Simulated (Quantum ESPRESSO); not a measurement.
A calculation with Quantum ESPRESSO 7.5 of HfTeSe (ASE script, structure typed inline):

Contents of run.py:

```python
import numpy as np
from ase.calculators.espresso import Espresso, EspressoProfile
from ase import Atoms

atoms = Atoms(['Hf', 'Te', 'Se'],
              cell=[[3.58385726, 0.01776743, -0.0521783], [-1.77654158, 3.3874927, 0.15315711], [-0.09094336, 0.25573281, 7.22687489]],
              scaled_positions=[[0.99883563, 0.00421338, 0.98156106], [0.66786299, 0.3314744, 0.2480685], [0.33330138, 0.66431222, 0.77037043]],
              pbc=True)

input_data = {
    'control': {'calculation': 'scf', 'prefix': 'pwscf', 'outdir': './tmp', 'tprnfor': True, 'tstress': True, 'disk_io': 'nowf'},
    'system': {'ecutwfc': 60.0, 'ecutrho': 440.0, 'nbnd': 19, 'occupations': 'smearing', 'smearing': 'fd', 'degauss': 0.00367493},
    'electrons': {'conv_thr': 6e-10, 'electron_maxstep': 120, 'mixing_beta': 0.5},
}
pseudopotentials = {'Te': 'Te_pbe_v1.uspp.F.UPF', 'Hf': 'Hf-sp.oncvpsp.upf', 'Se': 'Se_pbe_v1.uspp.F.UPF'}
profile = EspressoProfile(command='pw.x', pseudo_dir='pseudo')
dft = Espresso(profile=profile, input_data=input_data, pseudopotentials=pseudopotentials, kpts=(8, 8, 4), koffset=(0, 0, 0))
atoms.calc = dft

print(f'energy {atoms.get_potential_energy():.8f} eV')
print('forces (eV/A)')
print(np.round(atoms.get_forces(), 6))
print('stress (eV/A^3, Voigt)')
print(np.round(atoms.get_stress(), 8))
print(f'Fermi level {dft.get_fermi_level():.4f} eV')
```

Potentials or basis: SSSP 1.3 efficiency PBE.

Run with:

```sh
$ OMP_NUM_THREADS=1 python run.py
```

The cell comes from a database or a generator and needn't be the stable form of this composition.

**Question.** Write the same calculation in another form: native input, structure typed inline.

**Answer.** As run:

Contents of pw.in:

```
&CONTROL
  calculation = 'scf'
  prefix = 'pwscf'
  outdir = './tmp'
  pseudo_dir = './pseudo'
  tprnfor = .true.
  tstress = .true.
  disk_io = 'nowf'
/
&SYSTEM
  ibrav = 0
  nat = 3
  ntyp = 3
  ecutwfc = 60
  ecutrho = 440
  nbnd = 19
  occupations = 'smearing'
  smearing = 'fd'
  degauss = 0.00367493
/
&ELECTRONS
  conv_thr = 6d-10
  electron_maxstep = 120
  mixing_beta = 0.5
/
ATOMIC_SPECIES
Hf   178.4900 Hf-sp.oncvpsp.upf
Te   127.6000 Te_pbe_v1.uspp.F.UPF
Se    78.9710 Se_pbe_v1.uspp.F.UPF
CELL_PARAMETERS angstrom
   3.5838572600    0.0177674300   -0.0521783000
  -1.7765415800    3.3874927000    0.1531571100
  -0.0909433600    0.2557328100    7.2268748900
ATOMIC_POSITIONS crystal
Hf     0.9988356300    0.0042133800    0.9815610600
Te     0.6678629900    0.3314744000    0.2480685000
Se     0.3333013800    0.6643122200    0.7703704300
K_POINTS automatic
8 8 4 0 0 0
```

Potentials or basis: SSSP 1.3 efficiency PBE.

Run with:

```sh
$ OMP_NUM_THREADS=1 pw.x -in pw.in > pw.out
```

Both were run:

|  | ASE script, structure typed inline | native input, structure typed inline |
| --- | --- | --- |
| Pressure | 2.0 GPa | 2.0 GPa |
| Largest force | 0.502 eV/Å | 0.502 eV/Å |
| Band gap on the k mesh | none (metal or under the smearing width) | none (metal or under the smearing width) |

Keys that steer only the numerical path or the files written may differ.

Run times: of two timed runs behind this (PBE single point; inputs of 3 atoms), the shorter took 2.9 min of wall time and the longer 3.1 min, on one thread of Intel Xeon Platinum 8488C (Sapphire Rapids). The hosts were shared with other jobs, which can slow a run.
